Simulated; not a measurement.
# SiO2: response to strain

Aim: deform SiO2 (zz strain of +1 %) and compute stress, forces and field gradients with LAPW, PAW and all-electron datasets made for the crystal.

Method: DFT PBEsol, scalar-relativistic.

## Step 1: The structure to begin with

The structure is tetragonal, space group P4_2/mnm (No. 136). Conventional cell: a = 4.180 Å, b = 4.180 Å, c = 2.668 Å, α = 90.00°, β = 90.00°, γ = 90.00°. Around Si (site symmetry mmm) lie 6 O at 1.76 to 1.81 Å. O (site symmetry m2m) is surrounded by 3 Si at 1.76 to 1.81 Å.

Coordinates:

```cif
data_structure
_symmetry_space_group_name_H-M 'P 1'
_symmetry_Int_Tables_number 1
_cell_length_a 4.1801
_cell_length_b 4.1801
_cell_length_c 2.6678
_cell_angle_alpha 90.000
_cell_angle_beta 90.000
_cell_angle_gamma 90.000
_cell_volume 46.62
loop_
_atom_site_label
_atom_site_type_symbol
_atom_site_fract_x
_atom_site_fract_y
_atom_site_fract_z
_atom_site_occupancy
Si1 Si 0.00000 0.00000 0.00000 1
Si2 Si 0.50000 0.50000 0.50000 1
O1 O 0.30670 0.30670 0.00000 1
O2 O 0.19330 0.80670 0.50000 1
O3 O 0.69330 0.69330 0.00000 1
O4 O 0.80670 0.19330 0.50000 1
```

Atoms are numbered in the order of the input: Si1, Si2, O3, O4, O5, O6.

## Step 2: The deformed structure

Space group P4_2/mnm before, P4_2/mnm after.

## Step 3: LAPW, all electrons

Contents of input.yaml:

```yaml
crystal:
  lattice:
    - [4.1801, 0.0, 0.0]
    - [0.0, 4.1801, 0.0]
    - [0.0, 0.0, 2.694478]
  atoms:
    - { symbol: Si, position: [0.0, 0.0, 0.0] }
    - { symbol: Si, position: [0.5, 0.5, 0.5] }
    - { symbol: O, position: [0.3067, 0.3067, 0.0] }
    - { symbol: O, position: [0.1933, 0.8067, 0.5] }
    - { symbol: O, position: [0.6933, 0.6933, 0.0] }
    - { symbol: O, position: [0.8067, 0.1933, 0.5] }
kpoints:
  mp_grid: { grid: [6, 6, 9] }
  band_path:
    path:
      - [0.0, 0.0, 0.0]
      - [0.0, 0.5, 0.0]
      - [0.5, 0.5, 0.0]
      - [0.0, 0.0, 0.0]
      - [0.0, 0.0, 0.5]
      - [0.0, 0.5, 0.5]
      - [0.5, 0.5, 0.5]
      - [0.0, 0.0, 0.5]
      - [0.0, 0.5, 0.0]
    npoints: 5
scf:
  occupations: { method: fermi_dirac, width: 0.03 }
hamiltonian:
  xc: pbesol
  pseudopotentials: { kind: all_electron, lapw: { basis_error: 0.001 } }
output:
  forces: true
  stress: true
  eigenvalues: true
```

Started as:

```console
$ dft run input.yaml --threads 2 --pin off --max-ram 8192MiB --backend cpu --events-out ev --progress --plain --runs-dir out
```

Log, cut to the lines that bear on the results:

```text
LAPW: plane waves up to 10.914 Å⁻¹, error target 1.0e-3 eV per atom; small_component_spin mean_spin; O in spheres of 0.861 Å, 8 of its electrons in bands, Dirac shells []; Si in spheres of 0.906 Å, 12 of its electrons in bands, Dirac shells []
[...]
Pseudopotentials: kind: all_electron
Pseudopotential: Si, LAPW, valence charge 12, Koelling and Harmon's equation, gaussian nucleus
Pseudopotential: O, LAPW, valence charge 8, Koelling and Harmon's equation, gaussian nucleus
Functional definition: PBEsol
[...]
Crystal: 6 atoms, lattice volume = 47.081 Å³
Basis set: ecut = 453.7868949571167 eV, 1049 PW (Γ), exchange–correlation at level 2
Bands: 34, of which v1, the nominal top of the filled ones, is band 28 counted from 1 (27 counted from 0)
Symmetry: 16 space group operations
Space group: P42/mnm (ITA 136), of the structure as read, at distance tolerance 3.6e-5 Å
k-points: 50 of 324
[...]
SCF iter   1: F=—  HF=-23933.947720 eV  |F-HF|=—  |Δ(HF+E_count)|=         —  Δρ=1.44e-1  dr2=7.80e0  ethr=1.39e-2  ⟨swp⟩=2.0  Hψ=11700  notcnv=0
[...]
the basis was enlarged: its passes take 273.2 KiB over the memory plan, 2 of 2 planned eigensolver slots
[...]
SCF iter   8: F=-23929.562540 eV  HF=-23929.562540 eV  |F-HF|=1.32e-8  |Δ(HF+E_count)|=   3.42e-8  Δρ=5.83e-6  dr2=1.42e-8  ethr=3.77e-10  ⟨swp⟩=3.0  Hψ=5408  notcnv=0
[...]
NSCF: frozen V_eff on 41 k-points
SCF converged after 8 iterations
Free energy (F): -23929.562540 eV
[...]
E sigma→0 (E₀):  -23929.562540 eV
Fermi energy:    14.131650 eV
[...]
--- Forces (eV/Å), atoms counted from 1 ---
  atom   1  Si     0.00000000     0.00000000     0.00000000
  atom   2  Si     0.00000000    -0.00000000     0.00000000
  atom   3  O     -0.12712753    -0.12712753     0.00000000
  atom   4  O      0.12712753    -0.12712753     0.00000000
  atom   5  O      0.12712753     0.12712753     0.00000000
  atom   6  O     -0.12712753     0.12712753     0.00000000
[...]
--- Stress (GPa, compression-positive) ---
        1.735411       0.000000       0.000000
        0.000000       1.735411       0.000000
        0.000000       0.000000      -2.901222
  P = ⅓ Tr σ = 0.1899 GPa (1.899 kbar)
--- Band table (eV; the first three rows and the last of 50) ---
[...]
```

Run time: 13 s. Hardware: 2 threads of Intel Xeon 6975P-C (Granite Rapids), shared host; peak memory 0.59 GiB.

In short: pressure 0.19 GPa; gap 5.37 eV, direct at Γ; largest force 0.180 eV/Å.

## Step 4: Frozen-core PAW

Contents of input.yaml:

```yaml
crystal:
  lattice:
    - [4.1801, 0.0, 0.0]
    - [0.0, 4.1801, 0.0]
    - [0.0, 0.0, 2.694478]
  atoms:
    - { symbol: Si, position: [0.0, 0.0, 0.0] }
    - { symbol: Si, position: [0.5, 0.5, 0.5] }
    - { symbol: O, position: [0.3067, 0.3067, 0.0] }
    - { symbol: O, position: [0.1933, 0.8067, 0.5] }
    - { symbol: O, position: [0.6933, 0.6933, 0.0] }
    - { symbol: O, position: [0.8067, 0.1933, 0.5] }
kpoints:
  mp_grid: { grid: [6, 6, 9] }
scf:
  occupations: { method: fermi_dirac, width: 0.03 }
hamiltonian:
  xc: pbesol
  pseudopotentials: { kind: paw }
output:
  forces: true
  stress: true
  eigenvalues: true
  efg: { contact_densities: true }
```

Started as:

```console
$ dft run input.yaml --threads 2 --pin off --max-ram 8192MiB --backend cpu --events-out ev --progress --plain --runs-dir out
```

Log:

```text
Engine: dft
Pseudopotentials: kind: paw
Pseudopotential: Si, paw, valence charge 4, recommended cutoff 420 eV (normal)
Pseudopotential: O, paw, valence charge 6, recommended cutoff 420 eV (normal)
Functional definition: PBEsol
  exchange = pbesol_x
  correlation = pbesol_c
Crystal: 6 atoms, lattice volume = 47.081 Å³
Basis set: ecut = 420 eV, 929 PW (Γ), exchange–correlation on 60×60×40 points (8 copies of the dense FFT grid, shifted against one another)
Bands: 22, of which v1, the nominal top of the filled ones, is band 16 counted from 1 (15 counted from 0)
Symmetry: 16 space group operations
Space group: P42/mnm (ITA 136), of the structure as read, at distance tolerance 3.6e-5 Å
k-points: 50 of 324
Non-local potential: Si, projectors of the file, l = 0: 2, l = 1: 2, l = 2: 2
Non-local potential: O, projectors of the file, l = 0: 2, l = 1: 2, l = 2: 1
PAW form: soft (Blöchl's): semilocal exchange-correlation on the pseudo side does not see the compensation charge
PAW frozen core: Si, regenerated for the run's functional, and the local potential with it (the file was generated under x = pbe(κ = 0.804, μ = 0.2195149727645171), c = pbe(β = 0.06672455060314922))
PAW frozen core: O, regenerated for the run's functional, and the local potential with it (the file was generated under x = pbe(κ = 0.804, μ = 0.2195149727645171), c = pbe(β = 0.06672455060314922))
PAW one-centre angular grid: Si, 110 points (default); XC on 64 Gauss nodes
PAW one-centre angular grid: O, 110 points (default); XC on 64 Gauss nodes
Initial density: superposition of atomic densities (neutral atoms: chi_scale 0, normalization atom), corrected by the library's trained network
Initial wavefunctions: pseudopotential atomic-orbital guess
Functional: x = pbesol(κ = 0.804, μ = 0.12345679012345678), c = pbesol(β = 0.046)
SCF iter   1: F=—  HF=-3492.835632 eV  |F-HF|=—  |Δ(HF+E_count)|=         —  Δρ=1.43e-2  dr2=6.63e-2  ethr=1.77e-3  ⟨swp⟩=6.2  Hψ=6061  notcnv=0  defer=2
preconditioner: auto → none  [insulator: Δε(μ)=5.250 eV  Ē_g=18.446 eV  σ=0.030 eV  W_gap=1.00  n_scr=10 (ndim 8)  ℏωp=30.6 eV  f_vac=0.000  D(μ)=0.00/eV (n_scr^D=0)  ε∞_Penn≈3.8]
SCF iter   2: F=—  HF=-3492.815985 eV  |F-HF|=—  |Δ(HF+E_count)|=   1.96e-2  Δρ=4.31e-3  dr2=4.60e-3  ethr=2.07e-4  ⟨swp⟩=2.3  Hψ=2363  notcnv=0  defer=87
SCF iter   3: F=—  HF=-3492.814490 eV  |F-HF|=—  |Δ(HF+E_count)|=   1.50e-3  Δρ=1.18e-3  dr2=2.07e-4  ethr=1.44e-5  ⟨swp⟩=2.0  Hψ=1815  notcnv=0  defer=37
automatic band count: iteration 3 solves 21 bands in place of 22: the levels show a gap, and the empty bands left out lie too high to hold charge; the band table lists the bands solved (type scf.n_extra_bands for more)
SCF iter   4: F=—  HF=-3492.814493 eV  |F-HF|=—  |Δ(HF+E_count)|=   3.57e-6  Δρ=8.94e-5  dr2=1.18e-6  ethr=6.48e-7  ⟨swp⟩=2.0  Hψ=1816  notcnv=0  defer=37
SCF iter   5: F=—  HF=-3492.814456 eV  |F-HF|=—  |Δ(HF+E_count)|=   3.79e-5  Δρ=1.39e-5  dr2=5.00e-8  ethr=3.68e-9  ⟨swp⟩=2.0  Hψ=1616  notcnv=0  defer=37
SCF iter   6: F=-3492.814456 eV  HF=-3492.814456 eV  |F-HF|=1.05e-11  |Δ(HF+E_count)|=   1.94e-9  Δρ=2.01e-6  dr2=7.49e-10  ethr=1.56e-10  ⟨swp⟩=5.8  Hψ=4328  notcnv=0
SCF 1 converged in 6 iterations: F = -3492.814456 eV  dr2 = 7.49e-10
SCF converged after 6 iterations
Free energy (F): -3492.814456 eV
Harris-Foulkes:  -3492.814456 eV  (|F-HF|=1.05e-11)
Internal energy: -3492.814456 eV  (E = F + TS)
E sigma→0 (E₀):  -3492.814456 eV
Fermi energy:    13.016397 eV
--- Per-component energies (eV) ---
  E_band       = 59.625188
  E_kinetic    = 810.937193
  E_local      = -1220.546002  (includes V_loc(G=0)·N_el)
  E_nonlocal   = 237.816008
  E_hartree    = 430.297535
  E_xc         = -407.263325
  E_vxc        = -476.885838  (∫ρ·V_xc dr)
  E_paw        = -1610.962917  (= ΣΔE_a)
  E_vpaw       = -152.302311  (= ΣTr[D̂ρ^β])
  E_aug_tail   = 0.010165  (compensation charges beyond the density's cutoff)
  E_ewald      = -1733.307384
  E_core_change = 0.204273  (= ΣΔE_core)
  E_smearing   = -0.000000  (= −TS)
  E_closure    = 0.000000  (closes the sum)
  Σ components = -3492.814456   (vs F -3492.814456, Δ=0.00e0)
--- Forces (eV/Å), atoms counted from 1 ---
  atom   1  Si     0.00000000     0.00000000     0.00000000
  atom   2  Si     0.00000000    -0.00000000     0.00000000
  atom   3  O     -0.13077549    -0.13077549     0.00000000
  atom   4  O      0.13077549    -0.13077549     0.00000000
  atom   5  O      0.13077549     0.13077549     0.00000000
  atom   6  O     -0.13077549     0.13077549     0.00000000
  max |Σ_I F_I| component: 2.78e-17 eV/Å
--- Stress (GPa, compression-positive) ---
        1.758564       0.000000       0.000000
        0.000000       1.758564       0.000000
        0.000000       0.000000      -2.883567
  P = ⅓ Tr σ = 0.2112 GPa (2.112 kbar)
--- PAW observables at the nuclei: V_zz in 10²¹ V/m², potentials from the cell's mean, atoms counted from 1 ---
  atom   1  Si V_zz =    +1.618467   η = 0.7640   by run symmetry: allowed
            electrostatic potential = -1360.745864 V   contact ρ = 12750.417287 e/Å³
  atom   2  Si V_zz =    +1.618467   η = 0.7640   by run symmetry: allowed
            electrostatic potential = -1360.745864 V   contact ρ = 12750.417287 e/Å³
  atom   3  O  V_zz =   -10.950364   η = 0.1129   by run symmetry: allowed
            electrostatic potential = -625.648437 V   contact ρ = 2140.492800 e/Å³
  atom   4  O  V_zz =   -10.950364   η = 0.1129   by run symmetry: allowed
            electrostatic potential = -625.648437 V   contact ρ = 2140.492800 e/Å³
  atom   5  O  V_zz =   -10.950364   η = 0.1129   by run symmetry: allowed
            electrostatic potential = -625.648437 V   contact ρ = 2140.492800 e/Å³
  atom   6  O  V_zz =   -10.950364   η = 0.1129   by run symmetry: allowed
            electrostatic potential = -625.648437 V   contact ρ = 2140.492800 e/Å³
--- Band table (eV; the first three rows and the last of 50) ---
  k-point 0: bands = ["-12.0986", "-8.4349", "-8.4349", "-8.2252", "-0.4830", "3.9820", "3.9820", "4.0947", "4.8298", "5.2438", "7.1626", "7.1626", "7.7522", "9.4766", "9.4766", "10.3376", "15.6947", "16.6712", "18.4967", "18.4967", "21.2614"]
  k-point 1: bands = ["-11.9369", "-8.3538", "-8.3538", "-8.2105", "-0.4287", "4.1178", "4.1178", "4.2724", "4.3948", "5.0026", "6.6148", "6.6148", "7.1809", "9.3554", "9.3554", "10.1844", "16.3097", "17.5415", "19.2114", "19.2114", "20.5111"]
  k-point 2: bands = ["-11.4677", "-8.2341", "-8.1375", "-8.1375", "-0.3063", "3.6457", "4.1295", "4.5035", "4.5035", "4.7930", "5.4239", "5.4239", "6.1596", "8.9717", "8.9717", "9.7033", "17.4353", "19.4108", "20.1325", "20.8399", "20.8399"]
  k-point 49: bands = ["-9.1358", "-9.1358", "-7.9240", "-7.9240", "-0.3435", "-0.3435", "2.2515", "2.2515", "5.8129", "5.8129", "5.8798", "5.8798", "8.5992", "8.5992", "8.7812", "8.7812", "17.4699", "17.4699", "21.1346", "21.1346", "21.9576"]
```

Wall time 1.1 s (2 threads of Intel Xeon 6975P-C (Granite Rapids), shared host); peak memory 0.39 GiB.

This run gives: pressure 0.21 GPa; gap on the k mesh 5.36 eV; largest force 0.185 eV/Å; Vzz Si1 1.62 (η = 0.76), O3 -10.95 (η = 0.11) (10²¹ V/m²).

## Step 5: Datasets made for this crystal

Edit input.yaml of step 4 so:

```diff
@@ -18,3 +18,3 @@
   xc: pbesol
-  pseudopotentials: { kind: paw }
+  pseudopotentials: { kind: all_electron, datasets: crystal }
 output:
```

Started as:

```console
$ dft run input.yaml --threads 2 --pin off --max-ram 8192MiB --backend cpu --events-out ev --progress --plain --runs-dir out
```

Log:

```text
hamiltonian.pseudopotentials.datasets: crystal makes datasets for this crystal and solves the spheres of its atoms anew in each pass: cutoff 540.0 eV, the density's 2700.0 eV; for an error of 0.50 meV an atom under PBE, 3.0 meV for the cell; an energy difference from a run of another recipe may be off by several times the error for the cell, under r2SCAN by more, where some 0.1 meV an atom stays at smaller errors; O in spheres of 0.931 Å, 6 of its electrons in bands; Si in spheres of 0.826 Å, 4 of its electrons in bands, 8 on its site; only band paths and densities of states list, in semicore columns, the levels of the semicore shells that are solved separately: 2s of Si, 2p of Si
Engine: dft
Pseudopotentials: kind: all_electron
Pseudopotential: Si, paw, valence charge 12, recommended cutoff 540 eV (normal), Koelling and Harmon's equation, gaussian nucleus
Pseudopotential: O, paw, valence charge 6, recommended cutoff 540 eV (normal), Koelling and Harmon's equation, gaussian nucleus
Functional definition: PBEsol
  exchange = pbesol_x
  correlation = pbesol_c
Crystal: 6 atoms, lattice volume = 47.081 Å³
Basis set: ecut = 540 eV, 1347 PW (Γ), exchange–correlation on 72×72×48 points (8 copies of the dense FFT grid, shifted against one another)
Bands: 22, of which v1, the nominal top of the filled ones, is band 16 counted from 1 (15 counted from 0)
Symmetry: 16 space group operations
Space group: P42/mnm (ITA 136), of the structure as read, at distance tolerance 3.6e-5 Å
k-points: 50 of 324
Non-local potential: Si, projectors of the file, l = 0: 1, l = 1: 1
Non-local potential: O, projectors of the file, l = 0: 1, l = 1: 2
PAW form: soft (Blöchl's): semilocal exchange-correlation on the pseudo side does not see the compensation charge
PAW one-centre angular grid: Si, 110 points (default); XC on its mesh's 1831 points in the sphere
PAW one-centre angular grid: O, 110 points (default); XC on its mesh's 1921 points in the sphere
Initial density: superposition of atomic densities (neutral atoms: chi_scale 0, normalization atom)
Initial wavefunctions: pseudopotential atomic-orbital guess
Functional: x = pbesol(κ = 0.804, μ = 0.12345679012345678), c = pbesol(β = 0.046)
iter 1 solved again at ethr=4.35e-2 eV; its pass at ethr=1.00e-1 eV (dr2=1.39e1 eV) is discarded
SCF iter   1: F=—  HF=-23933.417477 eV  |F-HF|=—  |Δ(HF+E_count)|=         —  Δρ=1.85e-1  dr2=1.31e1  ethr=4.35e-2  ⟨swp⟩=2.7  Hψ=6328  notcnv=0
preconditioner: auto → none  [insulator: Δε(μ)=6.939 eV  Ē_g=19.712 eV  σ=0.030 eV  W_gap=1.00  n_scr=10 (ndim 8)  ℏωp=30.6 eV  f_vac=0.000  D(μ)=0.00/eV (n_scr^D=0)  ε∞_Penn≈3.4]
iter 2 solved again at ethr=3.07e-3 eV; its pass at ethr=4.09e-2 eV (dr2=9.83e-1 eV) is discarded
SCF iter   2: F=—  HF=-23929.821500 eV  |F-HF|=—  |Δ(HF+E_count)|=    3.60e0  Δρ=7.43e-2  dr2=1.03e0  ethr=3.07e-3  ⟨swp⟩=3.4  Hψ=5528  notcnv=0  defer=23
SCF iter   3: F=—  HF=-23929.541775 eV  |F-HF|=—  |Δ(HF+E_count)|=   2.80e-1  Δρ=2.17e-2  dr2=9.41e-2  ethr=3.07e-3  ⟨swp⟩=3.2  Hψ=2963  notcnv=0  defer=1
SCF iter   4: F=—  HF=-23929.562958 eV  |F-HF|=—  |Δ(HF+E_count)|=   2.12e-2  Δρ=3.96e-3  dr2=4.73e-3  ethr=2.94e-4  ⟨swp⟩=2.4  Hψ=2231  notcnv=0  defer=11
SCF iter   5: F=—  HF=-23929.564299 eV  |F-HF|=—  |Δ(HF+E_count)|=   1.34e-3  Δρ=4.73e-4  dr2=6.47e-5  ethr=1.48e-5  ⟨swp⟩=3.1  Hψ=2662  notcnv=0  defer=24
SCF iter   6: F=—  HF=-23929.564318 eV  |F-HF|=—  |Δ(HF+E_count)|=   1.96e-5  Δρ=7.75e-5  dr2=8.83e-7  ethr=2.02e-7  ⟨swp⟩=3.2  Hψ=3092  notcnv=0  defer=13
SCF iter   7: F=-23929.564311 eV  HF=-23929.564311 eV  |F-HF|=5.81e-9  |Δ(HF+E_count)|=   7.63e-6  Δρ=1.07e-5  dr2=2.75e-8  ethr=2.76e-9  ⟨swp⟩=3.1  Hψ=2211  notcnv=0  defer=2
SCF 1 converged in 7 iterations: F = -23929.564310 eV  dr2 = 2.75e-8
  Residual-converged pass: ⟨swp⟩=3.9  Hψ=2835  notcnv=0  max |occ|·‖R‖ = 6.6e-6 eV (tolerance 6.7e-6 eV)  dr2=2.96e-8  dr2_onsite=3.77e-8  max |Δocc| = 0.0e0
SCF converged after 7 iterations
Free energy (F): -23929.564310 eV
Harris-Foulkes:  -23929.564310 eV  (|F-HF|=5.81e-9)
Internal energy: -23929.564310 eV  (E = F + TS)
E sigma→0 (E₀):  -23929.564310 eV
Past the cutoff: the bands carry plane waves up to 1.75 times it, of which those up to 1.5 times it add -0.000075 eV an atom, each by itself; the spheres take 0.000043 eV an atom off the energy for waves past 1.75 times it
By the cutoff:   a pressure is off by up to 0.006 GPa (1.2 times the spheres' own share and the shells' term, over an atom's volume, and 0.004 GPa: a bound that held against runs at twice the plane waves)
Past the cutoffs: a stress includes 0.0025 GPa for waves and charges beyond them, in addition to the slope of what the spheres take
In the spheres:  the bands' charges fall short by 1.2e-7 e at most (sound up to 1e-3), those of shells solved beside the bands by 1.5e-7 e (sound up to 5e-4)
Fermi energy:    14.131545 eV
--- Per-component energies (eV) ---
  The terms above E_closure are by the made datasets' own strengths, without shells solved beside the bands.
--- Forces (eV/Å), atoms counted from 1 ---
  atom   1  Si    -0.00000000     0.00000000     0.00000000
  atom   2  Si    -0.00000000     0.00000000     0.00000000
  atom   3  O     -0.12728614    -0.12728614     0.00000000
  atom   4  O      0.12728614    -0.12728614     0.00000000
  atom   5  O      0.12728614     0.12728614     0.00000000
  atom   6  O     -0.12728614     0.12728614     0.00000000
  max |Σ_I F_I| component: 2.78e-17 eV/Å
--- Stress (GPa, compression-positive) ---
        1.738918       0.000000       0.000000
        0.000000       1.738918       0.000000
        0.000000       0.000000      -2.897729
  P = ⅓ Tr σ = 0.1934 GPa (1.934 kbar)
  It holds what live shells' own plane waves past their cutoff add
--- PAW observables at the nuclei: V_zz in 10²¹ V/m², potentials from the cell's mean, atoms counted from 1 ---
  atom   1  Si V_zz =    +1.587593   η = 0.6685   by run symmetry: allowed
            electrostatic potential = -1359.734235 V   contact ρ = 12759.250061 e/Å³
  atom   2  Si V_zz =    +1.587593   η = 0.6685   by run symmetry: allowed
            electrostatic potential = -1359.734235 V   contact ρ = 12759.250061 e/Å³
  atom   3  O  V_zz =   -10.692159   η = 0.1083   by run symmetry: allowed
            electrostatic potential = -624.848418 V   contact ρ = 2140.995018 e/Å³
  atom   4  O  V_zz =   -10.692159   η = 0.1083   by run symmetry: allowed
            electrostatic potential = -624.848418 V   contact ρ = 2140.995018 e/Å³
  atom   5  O  V_zz =   -10.692159   η = 0.1083   by run symmetry: allowed
            electrostatic potential = -624.848418 V   contact ρ = 2140.995018 e/Å³
  atom   6  O  V_zz =   -10.692159   η = 0.1083   by run symmetry: allowed
            electrostatic potential = -624.848418 V   contact ρ = 2140.995018 e/Å³
--- Band table (eV; the first three rows and the last of 50) ---
  k-point 0: bands = ["-10.9879", "-7.3237", "-7.3237", "-7.1137", "0.6289", "5.0922", "5.0922", "5.2029", "5.9422", "6.3525", "8.2710", "8.2710", "8.8639", "10.5879", "10.5879", "11.4461", "16.8165", "17.7776", "19.6062", "19.6062"]
  k-point 1: bands = ["-10.8261", "-7.2425", "-7.2425", "-7.0990", "0.6832", "5.2279", "5.2279", "5.3805", "5.5057", "6.1117", "7.7229", "7.7229", "8.2919", "10.4663", "10.4663", "11.2929", "17.4308", "18.6503", "20.3212", "20.3212"]
  k-point 2: bands = ["-10.3570", "-7.1228", "-7.0261", "-7.0261", "0.8054", "4.7558", "5.2394", "5.6131", "5.6131", "5.9013", "6.5327", "6.5327", "7.2700", "10.0814", "10.0814", "10.8123", "18.5538", "20.5250", "21.2356", "21.9505"]
  k-point 49: bands = ["-8.0253", "-8.0253", "-6.8127", "-6.8127", "0.7677", "0.7677", "3.3611", "3.3611", "6.9225", "6.9225", "6.9891", "6.9891", "9.7090", "9.7090", "9.8909", "9.8909", "18.5813", "18.5813", "22.2422", "22.2422"]
```

It took 5 s on 2 threads of Intel Xeon 6975P-C (Granite Rapids), shared host; peak memory 0.75 GiB.

This run gives: pressure 0.19 GPa; gap on the k mesh 5.37 eV; largest force 0.180 eV/Å; Vzz Si1 1.59 (η = 0.67), O3 -10.69 (η = 0.11) (10²¹ V/m²).

## Step 6: Side by side

Stress (GPa, compression positive):

| method | xx | yy | zz | yz | xz | xy |
| --- | --- | --- | --- | --- | --- | --- |
| LAPW | 1.74 | 1.74 | -2.90 | 0.00 | 0.00 | 0.00 |
| PAW | 1.76 | 1.76 | -2.88 | 0.00 | 0.00 | 0.00 |
| crystal datasets | 1.74 | 1.74 | -2.90 | 0.00 | 0.00 | 0.00 |

Forces (eV/Å):

| atom | LAPW x | LAPW y | LAPW z | PAW x | PAW y | PAW z | crystal datasets x | crystal datasets y | crystal datasets z |
| --- | --- | --- | --- | --- | --- | --- | --- | --- | --- |
| Si1 | 0.000 | 0.000 | 0.000 | 0.000 | 0.000 | 0.000 | 0.000 | 0.000 | 0.000 |
| Si2 | 0.000 | 0.000 | 0.000 | 0.000 | 0.000 | 0.000 | 0.000 | 0.000 | 0.000 |
| O3 | -0.127 | -0.127 | 0.000 | -0.131 | -0.131 | 0.000 | -0.127 | -0.127 | 0.000 |
| O4 | 0.127 | -0.127 | 0.000 | 0.131 | -0.131 | 0.000 | 0.127 | -0.127 | 0.000 |
| O5 | 0.127 | 0.127 | 0.000 | 0.131 | 0.131 | 0.000 | 0.127 | 0.127 | 0.000 |
| O6 | -0.127 | 0.127 | 0.000 | -0.131 | 0.131 | 0.000 | -0.127 | 0.127 | 0.000 |

| method | pressure (GPa) | gap on the k mesh (eV) | largest force (eV/Å) | Vzz Si1 (10²¹ V/m²) | Vzz O3 (10²¹ V/m²) | SCF cycles, all passes |
| --- | --- | --- | --- | --- | --- | --- |
| LAPW | 0.19 | 5.37 | 0.180 | – | – | 8 |
| PAW | 0.21 | 5.36 | 0.185 | 1.62 | -10.95 | 6 |
| crystal datasets | 0.19 | 5.37 | 0.180 | 1.59 | -10.69 | 7 |

## Step 7: Summary of results

| quantity | value |
| --- | --- |
| pressure | LAPW 0.19, PAW 0.21, crystal datasets 0.19 GPa |
| largest shear or deviatoric stress (LAPW) | 3.09 GPa |

What this shows: The largest part of the stress beyond the pressure is 3.09 GPa in size, in the zz component; the atoms are carried along and not relaxed. No run of the undeformed cell stands beside it, so the pressure holds what the given cell had before the change. PAW: stress within 0.02 GPa of LAPW, forces within 4 meV/Å. Crystal datasets: stress within 0.01 GPa of LAPW, forces within 1 meV/Å.
